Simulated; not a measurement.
# GaBiO4: from a guess to a relaxed structure, part 2 of 2

The task: take a trial cell of GaBiO4 to zero force and stress.

DFT PBE, scalar-relativistic, plane waves, PAW. The steps go on from the part before.

## 4. Relaxation on the finer mesh

The end of the coarse run is made exact in the group found at a tolerance of 0.06 Å and reduced to its primitive cell.

File input.yaml:

```yaml
crystal:
  lattice:
    - [0.0, 3.3252042075, 3.3252042075]
    - [3.3252042075, 0.0, 3.3252042075]
    - [3.3252042075, 3.3252042075, 0.0]
  atoms:
    - { symbol: Ga, position: [0.25, 0.25, 0.25] }
    - { symbol: Bi, position: [0.0, 0.0, 0.0] }
    - { symbol: O, position: [0.6236393359, 0.6236393359, 0.1290819922] }
    - { symbol: O, position: [0.6236393359, 0.1290819922, 0.6236393359] }
    - { symbol: O, position: [0.1290819922, 0.6236393359, 0.6236393359] }
    - { symbol: O, position: [0.6236393359, 0.6236393359, 0.6236393359] }
basis:
  ecutwfc: 420
kpoints:
  mp_grid: { grid: [10, 10, 10] }
hamiltonian:
  xc: pbe
scf:
  occupations: { method: gaussian, width: 0.1 }
output:
  forces: true
  stress: true
  eigenvalues: true
relax:
  adjacent_minimum: "off"
  f_tol: 0.01
  max_steps: 80
  cell: { stress_tol: 0.05 }
```

Launch:

```console
> dft run input.yaml --threads 1 --pin off --max-ram 2560MiB --backend cpu --events-out ev --progress --plain --runs-dir out
```

What it wrote:

```text
Warning: RAYON_NUM_THREADS=1 ignored (pool sized by the plan → 1); use --threads N
Engine: dft, x86_64-unknown-linux-gnu
Pseudopotentials: kind: paw
Pseudopotential: Ga, paw, valence charge 13, recommended cutoff 420 eV (normal), Ga.paw
Pseudopotential: Bi, paw, valence charge 15, recommended cutoff 420 eV (normal), Bi.paw
Pseudopotential: O, paw, valence charge 6, recommended cutoff 420 eV (normal), O.paw
Functional definition: PBE
  parameter kappa = 0.804
  parameter beta = 0.06672455060314922
  exchange = pbe_x(kappa = kappa, mu = beta*pi^2/3)
  correlation = pbe_c(beta = beta)
Crystal: 6 atoms, lattice volume = 73.533 Å³
Basis set: ecut = 420 eV, 1459 PW (Γ), exchange–correlation on 64×64×64 points (8 copies of the dense FFT grid, shifted against one another)
Bands: 32, of which v1, the nominal top of the filled ones, is band 26 counted from 1 (25 counted from 0)
Symmetry: 24 space group operations
Space group: F-43m (ITA 216), of the structure as read, at distance tolerance 4.2e-5 Å
k-points: 47 of 1000 (time reversal used)
Non-local potential: Ga, projectors of the file, l = 0: 2, l = 1: 2, l = 2: 3, l = 3: 1
Non-local potential: Bi, projectors of the file, l = 0: 2, l = 1: 2, l = 2: 2, l = 3: 2
Non-local potential: O, projectors of the file, l = 0: 2, l = 1: 2, l = 2: 1
PAW form: soft (Blöchl's): semilocal exchange-correlation on the pseudo side does not see the compensation charge
PAW one-centre angular grid: Ga, 590 points (default); XC on 64 Gauss nodes
PAW one-centre angular grid: Bi, 590 points (default); XC on 64 Gauss nodes
PAW one-centre angular grid: O, 110 points (default); XC on 64 Gauss nodes
Initial density: superposition of atomic densities (neutral atoms: chi_scale 0, normalization atom), corrected by the library's trained network
Initial wavefunctions: pseudopotential atomic-orbital guess
Functional: x = pbe(κ = 0.804, μ = 0.2195149727645171), c = pbe(β = 0.06672455060314922)
SCF iter   1: F=—  HF=-18435.093154 eV  |F-HF|=—  |Δ(HF+E_count)|=         —  Δρ=2.38e-2  dr2=1.14e-1  ethr=1.77e-3  ⟨swp⟩=6.3  Hψ=6399  notcnv=0
preconditioner: auto → Kerker (q_TF=auto, 2.575 Å⁻¹)  [metal: Δε(μ)=0.005 eV  Ē_g=13.883 eV  σ=0.100 eV  W_gap=0.03  n_scr=14 (ndim 8)  ℏωp=31.2 eV  f_vac=0.000  D(μ)=2.83/eV (n_scr^D=14)]
SCF iter   2: F=—  HF=-18435.066321 eV  |F-HF|=—  |Δ(HF+E_count)|=   2.68e-2  Δρ=1.08e-2  dr2=2.88e-2  ethr=2.19e-4  ⟨swp⟩=1.0  Hψ=1880  notcnv=0
SCF iter   3: F=—  HF=-18435.057751 eV  |F-HF|=—  |Δ(HF+E_count)|=   8.57e-3  Δρ=1.28e-3  dr2=1.69e-3  ethr=5.54e-5  ⟨swp⟩=2.0  Hψ=2482  notcnv=0
SCF iter   4: F=—  HF=-18435.057314 eV  |F-HF|=—  |Δ(HF+E_count)|=   4.37e-4  Δρ=8.13e-4  dr2=5.43e-4  ethr=3.26e-6  ⟨swp⟩=2.0  Hψ=2094  notcnv=0
SCF iter   5: F=—  HF=-18435.057111 eV  |F-HF|=—  |Δ(HF+E_count)|=   2.03e-4  Δρ=2.41e-4  dr2=9.54e-5  ethr=1.04e-6  ⟨swp⟩=2.0  Hψ=1845  notcnv=0
SCF iter   6: F=—  HF=-18435.057102 eV  |F-HF|=—  |Δ(HF+E_count)|=   9.51e-6  Δρ=6.55e-5  dr2=4.22e-6  ethr=1.84e-7  ⟨swp⟩=2.9  Hψ=2946  notcnv=0
SCF iter   7: F=—  HF=-18435.057101 eV  |F-HF|=—  |Δ(HF+E_count)|=   4.94e-7  Δρ=1.59e-5  dr2=2.69e-7  ethr=8.11e-9  ⟨swp⟩=2.0  Hψ=2198  notcnv=0
SCF iter   8: F=-18435.057101 eV  HF=-18435.057101 eV  |F-HF|=2.25e-9  |Δ(HF+E_count)|=   8.15e-9  Δρ=3.55e-6  dr2=6.16e-9  ethr=1.92e-10  ⟨swp⟩=6.5  Hψ=6727  notcnv=0
SCF 1 converged in 8 iterations: F = -18435.057101 eV  dr2 = 6.16e-9
relax step   1: F+E_penalty+E_count = -18435.05710141 eV  Δ(F+E_penalty+E_count) = +0.000e0 eV  max|allowed force component| = 3.293e-2 eV/Å  Δτ_max = 0.0000 Å  P = -0.237 GPa  Ω = 73.533 Å³  (8 SCF iters, dr2 threshold 1.00e-7 eV, accepted)
Crystal: 6 atoms, lattice volume = 73.262 Å³
Initial density: handed on by an earlier stage of this run
Initial wavefunctions: those handed on with the density
iter 1 solved again at ethr=5.94e-7 eV; its pass at ethr=3.10e-3 eV (dr2=3.09e-4 eV) is discarded
SCF iter   1: F=—  HF=-18435.059019 eV  |F-HF|=—  |Δ(HF+E_count)|=         —  Δρ=1.20e-3  dr2=3.01e-4  ethr=5.94e-7  ⟨swp⟩=2.0  Hψ=6971  notcnv=0
preconditioner: auto → Kerker (q_TF=auto, 2.577 Å⁻¹)  [metal: Δε(μ)=0.009 eV  Ē_g=13.883 eV  σ=0.100 eV  W_gap=0.05  n_scr=14 (ndim 8)  ℏωp=31.3 eV  f_vac=0.000  D(μ)=3.00/eV (n_scr^D=26)]
SCF iter   2: F=—  HF=-18435.059000 eV  |F-HF|=—  |Δ(HF+E_count)|=   1.93e-5  Δρ=6.41e-4  dr2=1.21e-4  ethr=5.78e-7  ⟨swp⟩=1.0  Hψ=1504  notcnv=0
SCF iter   3: F=—  HF=-18435.059001 eV  |F-HF|=—  |Δ(HF+E_count)|=   1.49e-6  Δρ=9.65e-5  dr2=1.09e-5  ethr=2.33e-7  ⟨swp⟩=2.2  Hψ=2088  notcnv=0
SCF iter   4: F=—  HF=-18435.058996 eV  |F-HF|=—  |Δ(HF+E_count)|=   4.58e-6  Δρ=6.70e-5  dr2=2.59e-6  ethr=2.09e-8  ⟨swp⟩=2.0  Hψ=2130  notcnv=0
SCF iter   5: F=—  HF=-18435.058996 eV  |F-HF|=—  |Δ(HF+E_count)|=   4.00e-7  Δρ=1.71e-5  dr2=1.77e-7  ethr=4.99e-9  ⟨swp⟩=2.0  Hψ=2176  notcnv=0
SCF iter   6: F=-18435.058996 eV  HF=-18435.058996 eV  |F-HF|=1.29e-9  |Δ(HF+E_count)|=   2.02e-8  Δρ=2.48e-6  dr2=5.95e-9  ethr=2.71e-10  ⟨swp⟩=4.2  Hψ=4806  notcnv=0
SCF 2 converged in 6 iterations: F = -18435.058996 eV  dr2 = 5.95e-9
relax step   2: F+E_penalty+E_count = -18435.05899606 eV  Δ(F+E_penalty+E_count) = -1.895e-3 eV  max|allowed force component| = 9.186e-3 eV/Å  Δτ_max = 0.0041 Å  P = +0.212 GPa  Ω = 73.262 Å³  energy of the carried Pulay correction = +1.269e-3 eV  (6 SCF iters, dr2 threshold 1.41e-7 eV, accepted)
Crystal: 6 atoms, lattice volume = 73.380 Å³
iter 1 solved again at ethr=7.58e-8 eV; its pass at ethr=3.10e-3 eV (dr2=3.94e-5 eV) is discarded
SCF iter   1: F=—  HF=-18435.058574 eV  |F-HF|=—  |Δ(HF+E_count)|=         —  Δρ=4.04e-4  dr2=3.67e-5  ethr=7.58e-8  ⟨swp⟩=2.0  Hψ=7032  notcnv=0
preconditioner: auto → Kerker (q_TF=auto, 2.576 Å⁻¹)  [metal: Δε(μ)=0.009 eV  Ē_g=13.872 eV  σ=0.100 eV  W_gap=0.05  n_scr=14 (ndim 8)  ℏωp=31.3 eV  f_vac=0.000  D(μ)=3.02/eV (n_scr^D=26)]
SCF iter   2: F=—  HF=-18435.058591 eV  |F-HF|=—  |Δ(HF+E_count)|=   1.74e-5  Δρ=2.18e-4  dr2=1.55e-5  ethr=7.05e-8  ⟨swp⟩=1.0  Hψ=1504  notcnv=0
SCF iter   3: F=—  HF=-18435.058588 eV  |F-HF|=—  |Δ(HF+E_count)|=   3.10e-6  Δρ=3.09e-5  dr2=9.24e-7  ethr=2.97e-8  ⟨swp⟩=3.0  Hψ=2571  notcnv=0
SCF iter   4: F=—  HF=-18435.058588 eV  |F-HF|=—  |Δ(HF+E_count)|=   2.64e-7  Δρ=2.10e-5  dr2=2.19e-7  ethr=1.78e-9  ⟨swp⟩=2.0  Hψ=2061  notcnv=0
iter 5 did not close the SCF: its close was put off for the readings that it lacked (scf_convergence_deferred on its scf_iter line)
SCF iter   5: F=-18435.058588 eV  HF=-18435.058588 eV  |F-HF|=5.93e-10  |Δ(HF+E_count)|=   5.07e-8  Δρ=5.73e-6  dr2=1.53e-8  ethr=4.21e-10  ⟨swp⟩=2.5  Hψ=2291  notcnv=0
SCF iter   6: F=-18435.058588 eV  HF=-18435.058588 eV  |F-HF|=3.64e-11  |Δ(HF+E_count)|=   3.72e-9  Δρ=7.37e-7  dr2=4.43e-10  ethr=2.94e-11  ⟨swp⟩=2.1  Hψ=4998  notcnv=0
SCF 3 converged in 6 iterations: F = -18435.058588 eV  dr2 = 4.43e-10
relax step   3: F+E_penalty+E_count = -18435.05858787 eV  Δ(F+E_penalty+E_count) = +4.082e-4 eV  max|allowed force component| = 1.793e-3 eV/Å  Δτ_max = 0.0014 Å  P = +0.029 GPa  Ω = 73.380 Å³  energy of the carried Pulay correction = +7.194e-4 eV  (6 SCF iters, dr2 threshold 1.12e-7 eV, accepted)
Initial wavefunctions: pseudopotential atomic-orbital guess (no wavefunctions were taken with the density)
iter 1 solved again at ethr=4.59e-8 eV; its pass at ethr=3.10e-3 eV (dr2=2.39e-5 eV) is discarded
SCF iter   1: F=—  HF=-18435.057765 eV  |F-HF|=—  |Δ(HF+E_count)|=         —  Δρ=2.18e-5  dr2=5.66e-8  ethr=4.59e-8  ⟨swp⟩=3.3  Hψ=11055  notcnv=0
preconditioner: auto → Kerker (q_TF=auto, 2.576 Å⁻¹)  [metal: Δε(μ)=0.009 eV  Ē_g=13.873 eV  σ=0.100 eV  W_gap=0.05  n_scr=14 (ndim 8)  ℏωp=31.3 eV  f_vac=0.000  D(μ)=3.02/eV (n_scr^D=26)]
SCF iter   2: F=—  HF=-18435.057785 eV  |F-HF|=—  |Δ(HF+E_count)|=   1.95e-5  Δρ=1.05e-5  dr2=1.15e-8  ethr=1.09e-10  ⟨swp⟩=2.0  Hψ=2523  notcnv=0
SCF iter   3: F=—  HF=-18435.057785 eV  |F-HF|=—  |Δ(HF+E_count)|=   2.14e-8  Δρ=2.50e-6  dr2=9.48e-10  ethr=2.21e-11  ⟨swp⟩=2.0  Hψ=2490  notcnv=0
SCF iter   4: F=—  HF=-18435.057785 eV  |F-HF|=—  |Δ(HF+E_count)|=  4.62e-10  Δρ=8.98e-7  dr2=2.85e-10  ethr=1.82e-12  ⟨swp⟩=2.1  Hψ=2387  notcnv=0
iter 5 did not close the SCF: its close was put off for the readings that it lacked (scf_convergence_deferred on its scf_iter line)
SCF iter   5: F=-18435.057785 eV  HF=-18435.057785 eV  |F-HF|=1.82e-11  |Δ(HF+E_count)|=  7.28e-11  Δρ=1.88e-7  dr2=2.77e-11  ethr=1.00e-12  ⟨swp⟩=2.0  Hψ=2237  notcnv=0
SCF iter   6: F=-18435.057785 eV  HF=-18435.057785 eV  |F-HF|=7.28e-12  |Δ(HF+E_count)|=  3.64e-12  Δρ=4.22e-8  dr2=1.42e-12  ethr=1.00e-12  ⟨swp⟩=3.0  Hψ=5569  notcnv=0
SCF 4 converged in 6 iterations: F = -18435.057785 eV  dr2 = 1.42e-12
relax step   4: F+E_penalty+E_count = -18435.05778460 eV  Δ(F+E_penalty+E_count) = +8.033e-4 eV  max|allowed force component| = 1.793e-3 eV/Å  Δτ_max = 0.0000 Å  P = +0.013 GPa  Ω = 73.380 Å³  stress off target by 1.32e-2 GPa  SCF on the basis re-selected at this cell (its energy is not comparable with the rows above)  (6 SCF iters)
basis re-selected at this cell: Δ(F+E_penalty+E_count) = +8.033e-4 eV, ΔP = -0.016 GPa vs the last step (what re-selecting the basis moved, of the pressure what is left beyond the Pulay correction that the steps carried, after the strain that the cell walked since its last selection, with what the two solves' SCF thresholds leave and, on support functions, any second-order correction that the steps lacked; it is no measure of the basis error at this ecutwfc). This SCF's stress stands 1.32e-2 GPa from its target on what of the cell is left free (relax.cell.stress_tol is 5.00e-2 GPa) and its largest allowed force component is 1.79e-3 eV/Å (relax.f_tol is 1.00e-2 eV/Å): within both
SCF converged after 6 iterations
Free energy (F): -18435.057785 eV
Harris-Foulkes:  -18435.057785 eV  (|F-HF|=7.28e-12)
Internal energy: -18435.042703 eV  (E = F + TS)
E sigma→0 (E₀):  -18435.050244 eV
Entropy (-TS):   -0.015082 eV (-2.514 meV/atom)
Fermi energy:    9.918464 eV
--- Per-component energies (eV) ---
  E_band       = -87.268831
  E_kinetic    = 1092.888027
  E_local      = -3888.017614  (includes V_loc(G=0)·N_el)
  E_nonlocal   = 1178.939525
  E_hartree    = 1462.269842
  E_xc         = -511.051081
  E_vxc        = -572.036213  (∫ρ·V_xc dr)
  E_paw        = -13272.075609  (= ΣΔE_a)
  E_vpaw       = -823.590699  (= ΣTr[D̂ρ^β])
  E_aug_tail   = 0.008459  (compensation charges beyond the density's cutoff)
  E_ewald      = -4498.004253
  E_smearing   = -0.015082  (= −TS)
  E_closure    = -0.000000  (closes the sum)
  Σ components = -18435.057785   (vs F -18435.057785, Δ=0.00e0)
--- Forces (eV/Å), atoms counted from 1 ---
  atom   1  Ga    -0.00000000     0.00000000    -0.00000000
  atom   2  Bi     0.00000000    -0.00000000    -0.00000000
  atom   3  O     -0.00179296    -0.00179296     0.00179296
  atom   4  O     -0.00179296     0.00179296    -0.00179296
  atom   5  O      0.00179296    -0.00179296    -0.00179296
  atom   6  O      0.00179296     0.00179296     0.00179296
  max |Σ_I F_I| component: 2.30e-16 eV/Å
--- Stress (GPa, compression-positive) ---
        0.013180       0.000000       0.000000
        0.000000       0.013180       0.000000
        0.000000       0.000000       0.013180
  P = ⅓ Tr σ = 0.0132 GPa (0.132 kbar)
--- Band table (eV; the first three rows and the last of 47) ---
  k-point 0: bands = ["-13.6298", "-13.6298", "-13.6298", "-13.5837", "-13.5837", "-9.3214", "-6.3117", "-6.3117", "-6.3117", "-4.7657", "-4.7657", "-4.7657", "-4.7553", "-4.7553", "-0.4856", "4.0125", "4.9812", "4.9812", "4.9812", "6.6225", "6.6225", "8.1006", "9.7693", "9.7693", "9.7693", "9.9626", "9.9626", "9.9626", "10.5586", "10.5586", "10.5586", "17.2958"]
  k-point 1: bands = ["-13.6300", "-13.6291", "-13.6291", "-13.5840", "-13.5840", "-9.2686", "-6.3866", "-6.3148", "-6.3148", "-4.7718", "-4.7718", "-4.7674", "-4.7470", "-4.7470", "-0.5432", "4.1031", "5.0211", "5.0211", "5.0868", "6.5281", "6.5281", "7.6174", "9.6648", "9.6648", "9.7727", "10.1490", "10.1490", "10.2393", "10.5926", "10.5926", "10.9120", "16.9658"]
  k-point 2: bands = ["-13.6306", "-13.6274", "-13.6274", "-13.5849", "-13.5849", "-9.1158", "-6.5966", "-6.3233", "-6.3233", "-4.7768", "-4.7768", "-4.7716", "-4.7357", "-4.7357", "-0.6836", "4.3392", "5.0851", "5.0851", "5.2251", "6.4021", "6.4021", "7.2053", "9.3591", "9.3591", "9.7807", "9.9047", "10.3639", "10.3639", "10.9152", "10.9152", "12.1442", "16.3008"]
  k-point 46: bands = ["-13.6336", "-13.6220", "-13.6157", "-13.5992", "-13.5832", "-7.8423", "-7.8261", "-6.4720", "-6.4519", "-4.8295", "-4.7743", "-4.7608", "-4.7359", "-4.7195", "-1.0904", "2.8896", "5.4045", "5.6646", "7.0063", "7.0359", "7.5150", "7.5546", "7.9422", "8.8019", "8.8546", "9.3692", "10.0868", "10.1195", "11.4300", "11.7678", "14.4304", "15.6206"]
--- Relaxed structure (3 steps of the walk, 3 accepted, 1 SCFs on fresh bases) ---
  F+E_penalty+E_count = -18435.05778460 eV   max|allowed force component| = 1.793e-3 eV/Å   (the final SCF, on the basis selected at the relaxed cell)
  cell:  # Å, volume = 73.3798 Å³
    - [-4.050820766151995e-33, 3.32288619010477, 3.32288619010477]
    - [3.32288619010477, -2.98079263924392e-33, 3.32288619010477]
    - [3.32288619010477, 3.32288619010477, -5.859677837829929e-33]
  atoms:
    - { symbol: Ga, position: [0.24999999999999997, 0.24999999999999997, 0.24999999999999997] }
    - { symbol: Bi, position: [6.97693374915082e-18, 6.949762431119684e-18, 6.922591113088548e-18] }
    - { symbol: O, position: [0.6241200424409472, 0.6241200424409472, 0.12763987267715826] }
    - { symbol: O, position: [0.6241200424409472, 0.12763987267715826, 0.6241200424409472] }
    - { symbol: O, position: [0.12763987267715826, 0.6241200424409472, 0.6241200424409472] }
    - { symbol: O, position: [0.6241200424409472, 0.6241200424409472, 0.6241200424409472] }
```

Wall time 49 s (1 thread of Intel Xeon Platinum 8259CL at 2.50GHz (Skylake/Cascade Lake), shared host); peak memory 0.43 GiB.

The steps of the relaxation:

```
step  energy from step 1 (eV/cell)  largest force component (eV/Å)  pressure (GPa)  volume (Å³)
   1                        0.0000                          0.0329           -0.24        73.53
   2                       -0.0019                          0.0092            0.21        73.26
   3                       -0.0015                          0.0018            0.03        73.38
   4                       -0.0007                          0.0018            0.01        73.38
```

Step 1 is the start. Step 4 repeats the geometry before it on a plane-wave basis chosen anew for that cell, so its energy need not be comparable with the rows above.

Lengths and angles in the start's conventional setting:

|  | before | after | change |
| --- | --- | --- | --- |
| a (Å) | 6.650 | 6.646 | -0.1 % |
| b (Å) | 6.650 | 6.646 | -0.1 % |
| c (Å) | 6.650 | 6.646 | -0.1 % |
| volume (Å³/atom) | 12.26 | 12.23 | -0.2 % |
| shortest distance (Å) | 2.326 | 2.333 | +0.3 % |
| space group (0.01 Å) | F-43m | F-43m | same |

The run keeps the 24 symmetry operations of the start, so it could not have lowered the symmetry.

## 5. Summary of results

This closing draws on all 2 parts. Changes of volume or cell count from the first structure of part 1.

```
                                                              quantity                                                                      value
                                symmetry at the end (tolerance 0.05 Å)                                                space group F-43m (No. 216)
                                                     conventional cell  a = 6.646 Å, b = 6.646 Å, c = 6.646 Å, α = 90.00°, β = 90.00°, γ = 90.00°
                                                                volume                                                              12.23 Å³/atom
energy over the elements (uncorrected; H, N, O, F and Cl as molecules)                                                              +0.73 eV/atom
                                                       gap on the mesh                                                               none (metal)
```

What this shows: The space group F-43m (No. 216) is kept, and the volume per atom shrinks by 9.6 % from the first guess. With a positive formation energy it can't be a ground state. No finished test with a distortion of lower symmetry is shown, so the end may be a saddle point. The runs treat Bi without spin-orbit coupling.
